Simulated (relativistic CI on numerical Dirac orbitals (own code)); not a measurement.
# Pr XXXV (Pr³⁴⁺): levels and lines

What are the lowest levels and the strongest lines of Pr³⁴⁺? One CI run answers it; runs with one setting changed show what the result hangs on.

Program: relativistic CI on numerical Dirac orbitals (own code) version 2. Level of theory: Dirac-Coulomb-Breit CI, KLI orbitals optimised for each configuration, model QED (radiative potential, 1s self-energy scaled to tabulated hydrogen-like ionisation energies). These are calculated values, not measurements, unless marked.

### 1 What is computed

```
ion                       : Pr³⁴⁺ (Pr XXXV)
nuclear charge            : 59
electrons                 : 25
isotope                   : A = 141
first configuration typed : [Ar] 3d7
```

The outer shells:

first configuration typed
```
[Ar] core
3d [↑↓][↑↓][↑ ][↑ ][↑ ]
```

### 2 CI with the chosen configurations

Settings of the run:

```ini
atom Pr  Z=59  charge=34  electrons=25
nucleus A=141  rms_radius_fm=4.8919
hamiltonian dirac-coulomb  breit=on  qed=on  c_scale=1
orbitals kli  potential=per-configuration
slater_scale 1
correlation none
mixing on
configurations
  [Ar] 3d7
  [Ne] 3s2 3p5 3d8
  [Ne] 3s2 3p4 3d9
  [Ne] 3s 3p6 3d8
  [Ne] 3p6 3d9
  [Ne] 3s 3p5 3d9
  [Ar] 3d6 4s
  [Ar] 3d6 4p
  [Ar] 3d6 4d
  [Ne] 3s2 3p4 3d8 4s
  [Ne] 3s2 3p4 3d8 4p
  [Ne] 3s2 3p5 3d7 4s
  [Ar] 3d6 4f
  [Ne] 3s2 3p5 3d7 4p
  [Ar] 3d5 4s2
  [Ne] 3s 3p6 3d7 4s
end
```

Results of the run (chosen fields of its result record, rounded):

```text
{
  "status": "converged",
  "levels [i, E_cm, J2, conf, term, w_term, jj, w_jj, g, tau_s]": [
    [0, 0, 9, "3s2 3p6 3d7", "4F", 0.701, "3d5/2^3", 0.945, 1.255, "-"],
    [1, 73177.057, 3, "3s2 3p6 3d7", "2P", 0.4882, "3d5/2^3", 0.9675, 1.205, "-"],
    [2, 101186.45, 5, "3s2 3p6 3d7", "2D", 0.4644, "3d5/2^3", 0.8725, 1.224, 0.0605],
    [3, 160772.57, 7, "3s2 3p6 3d7", "4F", 0.9059, "3d3/2^3 3d5/2^4", 0.9703, 1.201, 8.739e-06],
    [4, 212918.1, 9, "3s2 3p6 3d7", "2G", 0.4096, "3d3/2^3 3d5/2^4", 0.9277, 1.098, 1.152e-05],
    [5, 216253.13, 3, "3s2 3p6 3d7", "4F", 0.4108, "3d3/2^3 3d5/2^4", 0.9604, 0.9519, 1.245e-05],
    [6, 226928.24, 5, "3s2 3p6 3d7", "4P", 0.6176, "3d3/2^3 3d5/2^4", 0.8999, 1.389, 1.936e-05],
    [7, 241986.22, 1, "3s2 3p6 3d7", "4P", 0.5375, "3d3/2^3 3d5/2^4", 0.9927, 1.738, 1.203e-05],
    [8, 262436.67, 11, "3s2 3p6 3d7", "2H", 0.9999, "3d3/2^3 3d5/2^4", 0.9999, 1.085, 0.0001374],
    [9, 287207.58, 7, "3s2 3p6 3d7", "2G", 0.6289, "3d3/2^3 3d5/2^4", 0.89, 0.9801, 3.827e-05],
    [10, 333478.02, 5, "3s2 3p6 3d7", "2F", 0.7391, "3d3/2^3 3d5/2^4", 0.9121, 0.9475, 2.526e-05],
    [11, 375648.6, 5, "3s2 3p6 3d7", "4F", 0.4669, "3d3/2^2 3d5/2^5", 0.92, 1.136, 3.568e-06],
    [12, 384912.11, 3, "3s2 3p6 3d7", "4F", 0.3591, "3d3/2^2 3d5/2^5", 0.8223, 1.049, 5.379e-06],
    [13, 423963.38, 1, "3s2 3p6 3d7", "2P", 0.5368, "3d3/2^2 3d5/2^5", 0.9928, 1.586, 6.407e-06],
    [14, 427887.78, 9, "3s2 3p6 3d7", "2H", 0.6444, "3d3/2^2 3d5/2^5", 0.9803, 0.9818, 7.203e-06],
    [15, 430733.91, 3, "3s2 3p6 3d7", "2D", 0.7357, "3d3/2^3 3d5/2^4", 0.8041, 0.9572, 1.108e-05],
    [16, 457350.76, 7, "3s2 3p6 3d7", "2F", 0.6572, "3d3/2^2 3d5/2^5", 0.861, 1.07, 7.013e-06],
    [17, 594874.51, 5, "3s2 3p6 3d7", "2D", 0.7785, "3d3/2^2 3d5/2^5", 0.9429, 1.159, 4.039e-06],
    [18, 618648.77, 3, "3s2 3p6 3d7", "2D", 0.6275, "3d3/2 3d5/2^6", 0.9072, 0.8707, 2.268e-06],
    [19, 2162326.6, 11, "3s2 3p5 3d8", "4G*", 0.9613, "3p3/2^3 3d5/2^4", 0.9307, 1.26, 1.603e-11],
    [20, 2235725.3, 5, "3s2 3p5 3d8", "2D*", 0.5904, "3p3/2^3 3d5/2^4", 0.958, 1.16, 4.628e-12],
    [21, 2238914.9, 7, "3s2 3p5 3d8", "2F*", 0.6144, "3p3/2^3 3d5/2^4", 0.9296, 1.206, 8.045e-12],
    [22, 2287817.7, 9, "3s2 3p5 3d8", "4F*", 0.6222, "3p3/2^3 3d5/2^4", 0.9039, 1.242, 1.733e-12],
    [23, 2347031.3, 1, "3s2 3p5 3d8", "2S*", 0.4737, "3p3/2^3 3d5/2^4", 0.8762, 1.592, 1.535e-12],
    [24, 2386567, 9, "3s2 3p5 3d8", "4G*", 0.6463, "3p3/2^3 3d3/2^3 3d5/2^5", 0.8936, 1.138, 4.628e-12],
    "... 175 more rows left out ..."
  ],
  "lines, the strongest and those to the lowest levels [upper, lower, type, S_au, A_per_s, branching]": [
    [3, 0, "M1", 8.025, 1.124e+05, 0.9827],
    [4, 0, "M1", 3.314, 8.627e+04, 0.994],
    [5, 1, "M1", 2.115, 4.177e+04, 0.5201],
    [5, 2, "M1", 3.751, 3.853e+04, 0.4799],
    [6, 1, "M1", 1.697, 2.773e+04, 0.5368],
    [6, 2, "M1", 2.165, 1.935e+04, 0.3745],
    [7, 1, "M1", 1.278, 8.293e+04, 0.9976],
    [8, 0, "M1", 0.167, 6786, 0.9322],
    [9, 0, "M1", 0.1274, 1.017e+04, 0.3893],
    [10, 2, "M1", 0.527, 2.969e+04, 0.75],
    [15, 2, "M1", 0.176, 4.249e+04, 0.4709],
    [123, 0, "E2", 0.00219, 5.242e+08, 0.2056],
    [123, 2, "E2", 0.0002474, 5.525e+07, 0.02167],
    [124, 0, "E2", 0.006071, 1.85e+09, 0.2901],
    [124, 1, "E2", 0.00115, 3.332e+08, 0.05226],
    [124, 2, "E2", 0.002773, 7.884e+08, 0.1236],
    [125, 0, "E2", 0.002067, 8.519e+08, 0.1854],
    [125, 2, "E2", 0.0003005, 1.156e+08, 0.02515]
  ],
  "n_levels_all": 2750,
  "total_energy [Ha]": -8477.369186,
  "configurations [conf, odd, states, E_av_cm, breit_Ha, qed_Ha, corr_Ha]": [
    ["3s2 3p6 3d7", 0, 120, 297297, 7.433, 5.208, "-"],
    ["3s2 3p5 3d8", 1, 270, 2.79499e+06, 7.375, 5.202, "-"],
    ["3s2 3p4 3d9", 0, 150, 5.34116e+06, 7.32, 5.196, "-"],
    ["3s 3p6 3d8", 0, 90, 4.67373e+06, 7.397, 5.142, "-"],
    ["3p6 3d9", 0, 10, 9.11562e+06, 7.364, 5.076, "-"],
    ["3s 3p5 3d9", 1, 120, 7.16078e+06, 7.341, 5.136, "-"],
    ["3s2 3p6 3d6 4s", 0, 420, 7.74224e+06, 7.416, 5.233, "-"],
    ["3s2 3p6 3d6 4p", 1, 1260, 8.43421e+06, 7.423, 5.212, "-"],
    ["3s2 3p6 3d6 4d", 0, 2100, 9.34977e+06, 7.401, 5.211, "-"],
    ["3s2 3p4 3d8 4s", 0, 1350, 1.2674e+07, 7.299, 5.221, "-"],
    ["3s2 3p4 3d8 4p", 1, 4050, 1.33691e+07, 7.306, 5.201, "-"],
    ["3s2 3p5 3d7 4s", 1, 1440, 1.01835e+07, 7.357, 5.227, "-"],
    ["3s2 3p6 3d6 4f", 1, 2940, 1.01846e+07, 7.389, 5.211, "-"],
    ["3s2 3p5 3d7 4p", 0, 4320, 1.08771e+07, 7.363, 5.207, "-"],
    "... 2 more rows left out ..."
  ],
  "radial 3s2 3p6 3d7 [Ha, bohr]": {"<r^-3>(3d)": 270.45, "<r^1>(3d)": 0.23196, "<r^2>(3d)": 0.062649, "<r^4>(3d)": 0.0067148, "F2(3d,3d)": 1.9949, "F4(3d,3d)": 1.2852, "zeta(3d)": 0.33078},
  "radial 3s2 3p5 3d8 [Ha, bohr]": {"<r^-3>(3p)": 1694.6, "<r^1>(3p)": 0.25776, "<r^2>(3p)": 0.076833, "<r^4>(3p)": 0.0091078, "zeta(3p)": 2.5541, "<r^-3>(3d)": 269.41, "<r^1>(3d)": 0.23236, "<r^2>(3d)": 0.062876, "<r^4>(3d)": 0.006766, "F2(3d,3d)": 1.991, "F4(3d,3d)": 1.2824, "F2(3p,3d)": 1.7529, "G1(3p,3d)": 1.9071, "G3(3p,3d)": 1.2609, "zeta(3d)": 0.32721},
  "ionisation_energy [eV]": 2303.45
}
```

It took 1 s on 1 thread, shared host.

The lowest levels, by name:

| level | energy (cm⁻¹) | LS purity (%) | jj purity (%) | radiative lifetime (s) |
| --- | --- | --- | --- | --- |
| 3d7 [3d5/2^3] J=9/2 | 0.0 | 70 | 95 | - |
| 3d7 [3d5/2^3] J=3/2 | 73177 | 49 | 97 | - |
| 3d7 [3d5/2^3] J=5/2 | 101186 | 46 | 87 | 0.06 |
| 3d7 4F7/2 | 160773 | 91 | 97 | 8.7e-06 |
| 3d7 [3d3/2^3 3d5/2^4] J=9/2 | 212918 | 41 | 93 | 1.2e-05 |
| 3d7 [3d3/2^3 3d5/2^4] J=3/2 | 216253 | 41 | 96 | 1.2e-05 |
| 3d7 [3d3/2^3 3d5/2^4] J=5/2 | 226928 | 62 | 90 | 1.9e-05 |
| 3d7 [3d3/2^3 3d5/2^4] J=1/2 | 241986 | 54 | 99 | 1.2e-05 |
| 3d7 2H11/2 | 262437 | 100 | 100 | 0.00014 |
| 3d7 [3d3/2^3 3d5/2^4] J=7/2 (ii) | 287208 | 63 | 89 | 3.8e-05 |
| 3d7 2F5/2 | 333478 | 74 | 91 | 2.5e-05 |
| 3d7 [3d3/2^2 3d5/2^5] J=5/2 | 375649 | 47 | 92 | 3.6e-06 |
| 3d7 [3d3/2^2 3d5/2^5] J=3/2 | 384912 | 36 | 82 | 5.4e-06 |
| 3d7 [3d3/2^2 3d5/2^5] J=1/2 | 423963 | 54 | 99 | 6.4e-06 |

Where the configurations lie:

| configuration | levels among the lowest 60 | parity | lowest (eV) | highest (eV) |
| --- | --- | --- | --- | --- |
| 3d7 | 19 | even | 0.00 | 76.70 |
| 3p5 3d8 | 41 | odd | 268.09 | 434.29 |

The strongest allowed lines among the lowest 200 of 2750 levels, ranked by gA:

| upper | lower | wavelength (nm) | A (1/s) |
| --- | --- | --- | --- |
| 3p5 3d8 2G°9/2 (ii) | 3d7 2H11/2 | 3.316 | 1.76e+12 |
| 3p4 3d9 [3p1/2 3p3/2^3 3d5/2^5] J=9/2 | 3p5 3d8 2H°11/2 | 3.343 | 1.66e+12 |
| 3p4 3d9 [3p3/2^4 3d5/2^5] J=5/2 | 3p5 3d8 [3p1/2 3p3/2^4 3d3/2^3 3d5/2^5] J=7/2° (ii) | 3.356 | 2.5e+12 |
| 3p5 3d8 [3p1/2 3p3/2^4 3d3/2^3 3d5/2^5] J=7/2° (ii) | 3d7 [3d3/2^2 3d5/2^5] J=9/2 | 3.224 | 1.68e+12 |
| 3s 3p5 3d9 [3s 3p1/2 3p3/2^4 3d5/2^5] J=7/2° | 3s 3p6 3d8 2G9/2 | 3.335 | 1.12e+12 |
| 3p4 3d9 2F7/2 (ii) | 3p5 3d8 2H°9/2 | 4.136 | 1.05e+12 |
| 3p4 3d9 [3p1/2 3p3/2^3 3d3/2^3 3d5/2^6] J=7/2 | 3p5 3d8 2G°9/2 (ii) | 4.197 | 1.05e+12 |
| 3s 3p5 3d9 [3s 3p1/2 3p3/2^4 3d5/2^5] J=7/2° | 3p4 3d9 [3p1/2 3p3/2^3 3d5/2^5] J=9/2 | 4.488 | 1.04e+12 |
| 3p5 3d8 [3p1/2 3p3/2^4 3d3/2^3 3d5/2^5] J=5/2° (ii) | 3d7 [3d3/2^2 3d5/2^5] J=7/2 | 3.284 | 1.35e+12 |
| 3p5 3d8 [3p1/2 3p3/2^4 3d5/2^4] J=5/2° | 3d7 [3d3/2^3 3d5/2^4] J=7/2 (ii) | 3.301 | 1.33e+12 |

(Continued in part 2 of 2.)
